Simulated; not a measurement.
# GeOF (quartet): from Hartree-Fock to the top rungs at a displaced geometry (v2), cc-pVDZ, part 2 of 2

Gaussian basis; cc-pVDZ, core rule «outside noble gas», up to 16 orbitals frozen. The steps go on from the part before.

### Step 7. CCSDT(Q) on ROHF

Contents of in.yaml:

```yaml
crystal:
  periodic: [false, false, false]
  atoms:
    - {symbol: F, position_ang: [0.124384, -0.648062, 1.428049]}
    - {symbol: Ge, position_ang: [-0.040490, 0.320851, -0.015981]}
    - {symbol: O, position_ang: [0.036131, -0.687182, -1.623173]}
basis:
  gaussian: {orbitals: cc-pVDZ}
magnetization: {spin_polarized: false, initial_magnetization: 3}
correlation: {method: ccsdt_q, electrons: outside_noble_gas}
```

Started as:

```sh
dft run in.yaml --threads 1 --pin off --events-out ev --progress --plain --max-ram 2393MiB
```

The log of the run:

```text
Functional definition: HF
  name "HF"
  cite "Fock, Z. Phys. 61, 126 (1930) doi:10.1007/BF01340294"
  parent pbe
  exchange = exact_x
  correlation = 0
1009 factors; integrals over basis functions are off by at most 9.7e-8 eV
mean field evaluation 1: about -61211.1573 eV, gradient 2.6e1 eV
mean field evaluation 2: about -61211.1944 eV, gradient 2.6e1 eV
mean field evaluation 4: about -61213.0115 eV, gradient 2.4e0 eV
mean field evaluation 8: about -61213.0885 eV, gradient 4.7e-1 eV
mean field evaluation 16: about -61213.0985 eV, gradient 1.2e-6 eV
mean field evaluation 32: about -61213.1909 eV, gradient 2.2e-4 eV
mean field evaluation 64: about -61212.2827 eV, gradient 8.0e0 eV
mean field evaluation 96: about -61213.0985 eV, gradient 1.3e-6 eV
mean field evaluation 128: about -61208.9488 eV, gradient 1.8e0 eV
mean field evaluation 160: about -61213.1598 eV, gradient 2.2e-1 eV
mean field evaluation 192: about -61213.1278 eV, gradient 1.7e0 eV
mean field evaluation 224: about -61213.0960 eV, gradient 2.6e-1 eV
mean field evaluation 256: about -61207.7613 eV, gradient 6.8e0 eV
mean field evaluation 288: about -61208.1476 eV, gradient 6.0e0 eV
mean field evaluation 320: about -61213.1909 eV, gradient 1.5e-3 eV
mean field evaluation 352: about -61209.9572 eV, gradient 2.2e-1 eV
mean field evaluation 384: about -61206.5764 eV, gradient 1.7e1 eV
mean field evaluation 416: about -61212.1612 eV, gradient 5.2e0 eV
mean field evaluation 448: about -61213.1909 eV, gradient 5.2e-2 eV
mean field evaluation 480: about -61209.7978 eV, gradient 5.6e-1 eV
mean field evaluation 512: about -61206.0538 eV, gradient 1.5e-2 eV
mean field evaluation 544: about -61209.9928 eV, gradient 1.4e0 eV
mean field evaluation 576: about -61213.1909 eV, gradient 3.4e-3 eV
mean field evaluation 608: about -61207.0535 eV, gradient 7.4e0 eV
mean field evaluation 640: about -61211.5668 eV, gradient 7.6e0 eV
mean field evaluation 672: about -61209.9576 eV, gradient 1.1e-1 eV
mean field evaluation 704: about -61209.9579 eV, gradient 9.6e-4 eV
mean field -61213.19094715 eV, -2249.5432755167 hartree, gradient 2.0e-6 eV, S^2 3.750000; 14 other end points of the search recorded, 0 dependent functions left out
mean field evaluation 736: about -61213.4990 eV, gradient 7.9e-4 eV
mean field evaluation 768: about -61213.4980 eV, gradient 5.2e-2 eV
determinant -61213.19094715 eV, -2249.5432755167 hartree, with singles and doubles -61224.38122883 eV, -2249.9545107834 hartree
determinant -61213.09853719 eV, -2249.5398795133 hartree, with singles and doubles -61224.26618410 eV, -2249.9502829677 hartree
determinant -61209.95794836 eV, -2249.4244650027 hartree, with singles and doubles -61221.35572918 eV, -2249.8433257218 hartree
determinant -61209.86374971 eV, -2249.4210032659 hartree, with singles and doubles -61221.22903901 eV, -2249.8386699442 hartree
determinant -61208.77937042 eV, -2249.3811530623 hartree, with singles and doubles -61219.32533091 eV, -2249.7687099618 hartree
determinant -61213.19094715 eV, -2249.5432755167 hartree, with singles and doubles -61224.38978167 eV, -2249.9548250944 hartree
determinant -61213.09853719 eV, -2249.5398795133 hartree, with singles and doubles -61224.27244727 eV, -2249.9505131347 hartree
16 core orbitals not correlated: weight in the atoms' cores, before any rotation towards them, 0.961 or more for the frozen orbitals, at most 0.039 for the correlated occupied ones
reference -61213.19094715 eV, -2249.5432755167 hartree; 10, 7 occupied and 29, 32 virtual orbitals, 1009 factors
second order -10.54061399 eV of doubles, -0.13591383 eV of singles
cycle   1  -10.76281172 eV  change   -8.2e-2 eV  update   1.1e-1
cycle   2  -11.14872736 eV  change   -3.9e-1 eV  update   6.1e-2
cycle   3  -11.46641047 eV  change   -3.2e-1 eV  update   3.6e-2
cycle   4  -11.48668835 eV  change   -2.0e-2 eV  update   1.8e-2
cycle   5  -11.45860916 eV  change    2.8e-2 eV  update   1.2e-2
cycle   6  -11.46913189 eV  change   -1.1e-2 eV  update   6.8e-3
cycle   7  -11.48194083 eV  change   -1.3e-2 eV  update   4.4e-3
cycle   8  -11.48314405 eV  change   -1.2e-3 eV  update   3.0e-3
cycle   9  -11.48196831 eV  change    1.2e-3 eV  update   1.9e-3
cycle  10  -11.48477468 eV  change   -2.8e-3 eV  update   1.3e-3
cycle  11  -11.48272862 eV  change    2.0e-3 eV  update   8.4e-4
cycle  12  -11.48294784 eV  change   -2.2e-4 eV  update   5.4e-4
cycle  13  -11.48355345 eV  change   -6.1e-4 eV  update   3.1e-4
cycle  14  -11.48347967 eV  change    7.4e-5 eV  update   1.7e-4
cycle  15  -11.48343706 eV  change    4.3e-5 eV  update   1.2e-4
cycle  16  -11.48353529 eV  change   -9.8e-5 eV  update   8.2e-5
cycle  17  -11.48355340 eV  change   -1.8e-5 eV  update   5.6e-5
cycle  18  -11.48353186 eV  change    2.2e-5 eV  update   4.4e-5
cycle  19  -11.48352876 eV  change    3.1e-6 eV  update   3.3e-5
cycle  20  -11.48354664 eV  change   -1.8e-5 eV  update   2.2e-5
cycle  21  -11.48354595 eV  change    6.8e-7 eV  update   1.5e-5
cycle  22  -11.48354420 eV  change    1.8e-6 eV  update   1.1e-5
cycle  23  -11.48355071 eV  change   -6.5e-6 eV  update   7.4e-6
cycle  24  -11.48354870 eV  change    2.0e-6 eV  update   5.3e-6
cycle  25  -11.48354564 eV  change    3.1e-6 eV  update   4.1e-6
cycle  26  -11.48354567 eV  change   -2.4e-8 eV  update   2.7e-6
cycle  27  -11.48354481 eV  change    8.6e-7 eV  update   1.8e-6
cycle  28  -11.48354390 eV  change    9.0e-7 eV  update   1.1e-6
perturbative correction -0.02952581 eV, -0.0010850537 hartree
Total energy: -61224.70401687 eV, -2249.9663730250 hartree
```

Wall time 96 s (1 thread of Arm Neoverse V2, shared host); peak memory 1.1 GiB.

From the report: correlation -11.5131 eV; T1 0.033; largest double amplitude 0.05.

### Step 8. CCSDT(Q) on UHF

in.yaml, as its differences from that of step 7:

```diff
@@ -8,3 +8,3 @@
   gaussian: {orbitals: cc-pVDZ}
-magnetization: {spin_polarized: false, initial_magnetization: 3}
+magnetization: {spin_polarized: true, initial_magnetization: 3}
 correlation: {method: ccsdt_q, electrons: outside_noble_gas}
```

The command is unchanged.

The log of the run:

```text
Functional definition: HF
  name "HF"
  cite "Fock, Z. Phys. 61, 126 (1930) doi:10.1007/BF01340294"
  parent pbe
  exchange = exact_x
  correlation = 0
1009 factors; integrals over basis functions are off by at most 9.7e-8 eV
mean field evaluation 1: about -61211.3771 eV, gradient 1.8e1 eV
mean field evaluation 2: about -61211.4246 eV, gradient 1.8e1 eV
mean field evaluation 4: about -61213.2592 eV, gradient 2.9e0 eV
mean field evaluation 8: about -61213.3940 eV, gradient 3.3e-1 eV
mean field evaluation 16: about -61213.3974 eV, gradient 4.4e-6 eV
mean field evaluation 32: about -61213.4990 eV, gradient 6.7e-5 eV
mean field evaluation 64: about -61212.0611 eV, gradient 5.4e0 eV
mean field evaluation 96: about -61213.3969 eV, gradient 1.6e-1 eV
mean field evaluation 128: about -61213.3973 eV, gradient 2.7e-2 eV
mean field evaluation 160: about -61210.3602 eV, gradient 1.1e1 eV
mean field evaluation 192: about -61206.3340 eV, gradient 8.5e-3 eV
mean field evaluation 224: about -61210.2018 eV, gradient 6.8e-3 eV
mean field evaluation 256: about -61213.4990 eV, gradient 9.3e-4 eV
mean field evaluation 288: about -61210.7128 eV, gradient 2.9e-2 eV
mean field evaluation 320: about -61210.2981 eV, gradient 5.6e-2 eV
mean field evaluation 352: about -61210.2018 eV, gradient 1.6e-2 eV
mean field evaluation 384: about -61205.4675 eV, gradient 1.9e1 eV
mean field evaluation 416: about -61213.4990 eV, gradient 1.1e-3 eV
mean field evaluation 448: about -61208.5548 eV, gradient 7.3e-4 eV
mean field evaluation 480: about -61209.7970 eV, gradient 7.0e-1 eV
mean field evaluation 512: about -61210.2018 eV, gradient 2.4e-2 eV
mean field evaluation 544: about -61206.6621 eV, gradient 7.1e-1 eV
mean field evaluation 576: about -61210.2977 eV, gradient 1.1e-1 eV
mean field -61213.49901000 eV, -2249.5545966176 hartree, gradient 1.5e-6 eV, S^2 3.794411; 12 other end points of the search recorded, 0 dependent functions left out
determinant -61213.49901000 eV, -2249.5545966176 hartree, with singles and doubles -61224.41106870 eV, -2249.9556073784 hartree
determinant -61213.39735218 eV, -2249.5508607617 hartree, with singles and doubles -61224.29480749 eV, -2249.9513348576 hartree
determinant -61211.77182857 eV, -2249.4911238706 hartree, with singles and doubles -61222.21016920 eV, -2249.8747258135 hartree
determinant -61210.71277363 eV, -2249.4522043196 hartree, with singles and doubles -61221.63824413 eV, -2249.8537079548 hartree
determinant -61210.29853530 eV, -2249.4369813417 hartree, with singles and doubles -61221.38845748 eV, -2249.8445284649 hartree
determinant -61210.20184071 eV, -2249.4334278811 hartree, with singles and doubles -61221.25347616 eV, -2249.8395679929 hartree
determinant -61213.49901000 eV, -2249.5545966176 hartree, with singles and doubles -61224.41553850 eV, -2249.9557716406 hartree
determinant -61213.39735218 eV, -2249.5508607617 hartree, with singles and doubles -61224.29725987 eV, -2249.9514249809 hartree
16 core orbitals not correlated: weight in the atoms' cores, before any rotation towards them, 0.957 or more for the frozen orbitals, at most 0.045 for the correlated occupied ones
reference -61213.49901000 eV, -2249.5545966176 hartree; 10, 7 occupied and 29, 32 virtual orbitals, 1009 factors
second order -10.32738313 eV of doubles, -0.00000000 eV of singles
cycle   1  -10.49164844 eV  change   -1.6e-1 eV  update   1.0e-1
cycle   2  -10.86831683 eV  change   -3.8e-1 eV  update   5.7e-2
cycle   3  -11.16930842 eV  change   -3.0e-1 eV  update   3.2e-2
cycle   4  -11.18944239 eV  change   -2.0e-2 eV  update   1.4e-2
cycle   5  -11.17194636 eV  change    1.7e-2 eV  update   8.8e-3
cycle   6  -11.17627670 eV  change   -4.3e-3 eV  update   5.1e-3
cycle   7  -11.18417664 eV  change   -7.9e-3 eV  update   3.7e-3
cycle   8  -11.18682958 eV  change   -2.7e-3 eV  update   2.5e-3
cycle   9  -11.18644071 eV  change    3.9e-4 eV  update   1.6e-3
cycle  10  -11.18813549 eV  change   -1.7e-3 eV  update   1.1e-3
cycle  11  -11.18676149 eV  change    1.4e-3 eV  update   6.9e-4
cycle  12  -11.18678294 eV  change   -2.1e-5 eV  update   4.7e-4
cycle  13  -11.18723399 eV  change   -4.5e-4 eV  update   2.9e-4
cycle  14  -11.18724538 eV  change   -1.1e-5 eV  update   1.7e-4
cycle  15  -11.18717703 eV  change    6.8e-5 eV  update   1.2e-4
cycle  16  -11.18723977 eV  change   -6.3e-5 eV  update   8.2e-5
cycle  17  -11.18726477 eV  change   -2.5e-5 eV  update   5.6e-5
cycle  18  -11.18724469 eV  change    2.0e-5 eV  update   3.9e-5
cycle  19  -11.18724082 eV  change    3.9e-6 eV  update   2.9e-5
cycle  20  -11.18725488 eV  change   -1.4e-5 eV  update   2.1e-5
cycle  21  -11.18725668 eV  change   -1.8e-6 eV  update   1.5e-5
cycle  22  -11.18725190 eV  change    4.8e-6 eV  update   1.2e-5
cycle  23  -11.18725755 eV  change   -5.6e-6 eV  update   8.2e-6
cycle  24  -11.18725633 eV  change    1.2e-6 eV  update   5.8e-6
cycle  25  -11.18725230 eV  change    4.0e-6 eV  update   4.5e-6
cycle  26  -11.18725245 eV  change   -1.4e-7 eV  update   3.3e-6
cycle  27  -11.18725205 eV  change    4.0e-7 eV  update   2.4e-6
cycle  28  -11.18725075 eV  change    1.3e-6 eV  update   1.7e-6
cycle  29  -11.18725040 eV  change    3.5e-7 eV  update   1.2e-6
perturbative correction -0.03354910 eV, -0.0012329067 hartree
Total energy: -61224.71980950 eV, -2249.9669533934 hartree
```

Wall time 85 s (1 thread of Arm Neoverse V2, shared host); peak memory 0.83 GiB.

From the report: ⟨S²⟩ of the determinant 3.794 (pure quartet: 3.75); correlation -11.2208 eV; T1 0.024; largest double amplitude 0.06.

### Step 9. CASSCF and MRCISD+Q, 15 electrons in 11 orbitals

Contents of in.yaml:

```yaml
crystal:
  periodic: [false, false, false]
  atoms:
    - {symbol: F, position_ang: [0.124384, -0.648062, 1.428049]}
    - {symbol: Ge, position_ang: [-0.040490, 0.320851, -0.015981]}
    - {symbol: O, position_ang: [0.036131, -0.687182, -1.623173]}
basis:
  gaussian: {orbitals: cc-pVDZ}
magnetization: {spin_polarized: false, initial_magnetization: 3}
correlation: {method: fic_mrcisd_q, electrons: outside_noble_gas, active_space: {window: {electrons: 15, orbitals: 11}, shells: [{species: F, l: p, shell: 2}, {species: Ge, l: s, shell: 4}, {species: Ge, l: p, shell: 4}, {species: O, l: s, shell: 2}, {species: O, l: p, shell: 2}]}}
```

Same command.

The log of the run:

```text
Functional definition: HF
  name "HF"
  cite "Fock, Z. Phys. 61, 126 (1930) doi:10.1007/BF01340294"
  parent pbe
  exchange = exact_x
  correlation = 0
1009 factors; integrals over basis functions are off by at most 9.7e-8 eV
mean field evaluation 1: about -61211.1573 eV, gradient 2.6e1 eV
mean field evaluation 2: about -61211.1944 eV, gradient 2.6e1 eV
mean field evaluation 4: about -61213.0115 eV, gradient 2.4e0 eV
mean field evaluation 8: about -61213.0885 eV, gradient 4.7e-1 eV
mean field evaluation 16: about -61213.0985 eV, gradient 1.2e-6 eV
mean field evaluation 32: about -61213.1909 eV, gradient 2.2e-4 eV
mean field evaluation 64: about -61213.0823 eV, gradient 1.3e0 eV
mean field evaluation 96: about -61211.2922 eV, gradient 3.5e0 eV
mean field evaluation 128: about -61213.1599 eV, gradient 2.2e-1 eV
mean field evaluation 160: about -61212.0726 eV, gradient 2.7e0 eV
mean field evaluation 192: about -61213.0985 eV, gradient 1.4e-5 eV
mean field -61213.19094715 eV, -2249.5432755167 hartree, gradient 2.0e-6 eV, S^2 3.750000; 13 other end points of the search recorded, 0 dependent functions left out
reference -61213.19094715 eV, -2249.5432755167 hartree; 26, 23 occupied and 29, 32 virtual orbitals, 1009 factors
state -61214.86641506 eV, -2249.6048478268 hartree
contracted CI cycle   1: correlation 0.00000000 eV, 0.0000000000 hartree, residual 3.58e1 eV
contracted CI cycle   2: correlation -8.61547389 eV, -0.3166128258 hartree, residual 6.16e0 eV
contracted CI cycle   3: correlation -8.94475889 eV, -0.3287138262 hartree, residual 1.30e0 eV
contracted CI cycle   4: correlation -8.96136928 eV, -0.3293242469 hartree, residual 3.28e-1 eV
contracted CI cycle   5: correlation -8.96236436 eV, -0.3293608152 hartree, residual 7.99e-2 eV
contracted CI cycle   6: correlation -8.96242348 eV, -0.3293629881 hartree, residual 2.00e-2 eV
contracted CI cycle   7: correlation -8.96242712 eV, -0.3293631216 hartree, residual 5.81e-3 eV
contracted CI cycle   8: correlation -8.96242740 eV, -0.3293631321 hartree, residual 1.75e-3 eV
state -61214.86641506 eV, -2249.6048478268 hartree; corrected -61224.54889384 eV, -2249.9606723588 hartree
Total energy: -61224.54889384 eV, -2249.9606723588 hartree
Checks for a lower state left out: starts, orbital_swaps
```

It took 19 s on 1 thread of Arm Neoverse V2, shared host; peak memory 0.96 GiB.

From the report: 12,656 determinants; active occupations 2.00, 2.00, 2.00, 1.99, 1.98, 1.96, 1.01, 1.00, 1.00, 0.04, 0.02.

### Step 10. CASSCF and NEVPT2, 15 electrons in 11 orbitals

Contents of in.yaml:

```yaml
crystal:
  periodic: [false, false, false]
  atoms:
    - {symbol: F, position_ang: [0.124384, -0.648062, 1.428049]}
    - {symbol: Ge, position_ang: [-0.040490, 0.320851, -0.015981]}
    - {symbol: O, position_ang: [0.036131, -0.687182, -1.623173]}
basis:
  gaussian: {orbitals: cc-pVDZ}
magnetization: {spin_polarized: false, initial_magnetization: 3}
correlation: {method: sc_nevpt2, electrons: outside_noble_gas, active_space: {window: {electrons: 15, orbitals: 11}, shells: [{species: F, l: p, shell: 2}, {species: Ge, l: s, shell: 4}, {species: Ge, l: p, shell: 4}, {species: O, l: s, shell: 2}, {species: O, l: p, shell: 2}]}}
```

Same command.

The log of the run:

```text
Functional definition: HF
  name "HF"
  cite "Fock, Z. Phys. 61, 126 (1930) doi:10.1007/BF01340294"
  parent pbe
  exchange = exact_x
  correlation = 0
1009 factors; integrals over basis functions are off by at most 9.7e-8 eV
mean field evaluation 1: about -61211.1573 eV, gradient 2.6e1 eV
mean field evaluation 2: about -61211.1944 eV, gradient 2.6e1 eV
mean field evaluation 4: about -61213.0115 eV, gradient 2.4e0 eV
mean field evaluation 8: about -61213.0885 eV, gradient 4.7e-1 eV
mean field evaluation 16: about -61213.0985 eV, gradient 1.2e-6 eV
mean field evaluation 32: about -61213.1909 eV, gradient 2.2e-4 eV
mean field evaluation 64: about -61213.0823 eV, gradient 1.3e0 eV
mean field evaluation 96: about -61211.2922 eV, gradient 3.5e0 eV
mean field evaluation 128: about -61213.1599 eV, gradient 2.2e-1 eV
mean field evaluation 160: about -61212.0726 eV, gradient 2.7e0 eV
mean field evaluation 192: about -61213.0985 eV, gradient 1.4e-5 eV
mean field -61213.19094715 eV, -2249.5432755167 hartree, gradient 2.0e-6 eV, S^2 3.750000; 13 other end points of the search recorded, 0 dependent functions left out
reference -61213.19094715 eV, -2249.5432755167 hartree; 26, 23 occupied and 29, 32 virtual orbitals, 1009 factors
state -61214.86641506 eV, -2249.6048478268 hartree
state -61214.86641506 eV, -2249.6048478268 hartree; corrected -61223.45643055 eV, -2249.9205250734 hartree
Total energy: -61223.45643055 eV, -2249.9205250734 hartree
Checks for a lower state left out: starts, orbital_swaps
```

Run time: 12 s. Hardware: 1 thread of Arm Neoverse V2, shared host.

From the report: 12,656 determinants; active occupations 2.00, 2.00, 2.00, 1.99, 1.98, 1.96, 1.01, 1.00, 1.00, 0.04, 0.02.

### Step 11. How many determinants matter

Natural occupations of the CASSCF valence state about the gap (report; correlated orbitals 4 to 11): 1.993, 1.979, 1.957, 1.008, 1.003, 1.000, 0.044, 0.025. The count of effectively unpaired electrons, Σ n²(2 − n)², is 3.02; a single determinant of this spin has 3.

### Step 12. The ladder

The yardstick is UCCSDT(Q), where the cluster series has nearly closed. Rows without a time come out of other runs: HF, MP2 and CCSD of CCSD(T), CCSDT of CCSDT(Q), CASSCF and MRCISD of the multireference runs.

Differences are taken before rounding.

| method | energy from the lowest RHF (meV) | from UCCSDT(Q) (meV) | time |
| --- | --- | --- | --- |
| RHF | 0.0 | +11529.2 |  |
| UHF | -308.1 | +11221.2 |  |
| RMP2 | -10676.5 | +852.7 |  |
| UMP2 | -10635.4 | +893.8 |  |
| RCCSD | -11198.8 | +330.4 |  |
| UCCSD | -11224.6 | +304.6 |  |
| RCCSD(T) | -11450.8 | +78.4 | 17 s |
| UCCSD(T) | -11460.9 | +68.3 | 15 s |
| BCCD(T) | -11454.4 | +74.8 | 18 s |
| RCCSDT | -11483.9 | +45.3 |  |
| UCCSDT | -11495.7 | +33.5 |  |
| RCCSDT(Q) | -11513.4 | +15.8 | 96 s |
| UCCSDT(Q) | -11529.2 | 0 | 85 s |
| CASSCF valence | -1675.8 | +9853.4 |  |
| NEVPT2 valence | -10265.8 | +1263.4 | 12 s |
| MRCISD valence | -10638.2 | +891.0 |  |
| MRCISD+Q valence | -11358.3 | +170.9 | 19 s |

Among the levels timed on like hardware and quicker than the yardstick, those that no quicker one beats, quickest first: NEVPT2 valence (12 s, +1263.4 meV); UCCSD(T) (15 s, +68.3 meV).

Not comparable, so not listed: CISD (they don't share determinant, frozen orbitals or solution with the rows shown, or repeat one).

### Step 13. Results

The summary covers parts 1 to 2.

```
                         quantity              value
   UCCSDT(Q) below the RHF energy        -11.5292 eV
              RMP2 from UCCSDT(Q)         +852.7 meV
              UMP2 from UCCSDT(Q)         +893.8 meV
             RCCSD from UCCSDT(Q)         +330.4 meV
          RCCSD(T) from UCCSDT(Q)          +78.4 meV
          UCCSD(T) from UCCSDT(Q)          +68.3 meV
         RCCSDT(Q) from UCCSDT(Q)          +15.8 meV
    NEVPT2 valence from UCCSDT(Q)        +1263.4 meV
  MRCISD+Q valence from UCCSDT(Q)         +170.9 meV
levels within 1 kcal/mol (43 meV)  UCCSDT, RCCSDT(Q)
                    T1 diagnostic              0.032
   effectively unpaired electrons               3.02
```

In words: RCCSD(T) lands +78.4 meV from the yardstick (0.7 % of the correlation energy). One determinant dominates. Of the multireference levels listed MRCISD+Q valence comes nearest in total energy (+170.9 meV), which doesn't show that its space is the better one. These misses are within one basis, not against nature; the frozen cores of restricted and unrestricted runs differ, which can shift their rows.

For cost: UCCSD(T) gets within 68.3 meV in 15 s, where UCCSDT(Q) took 85 s; the quickest level in the cost chart, NEVPT2 valence, takes 12 s and misses by 1263.4 meV.
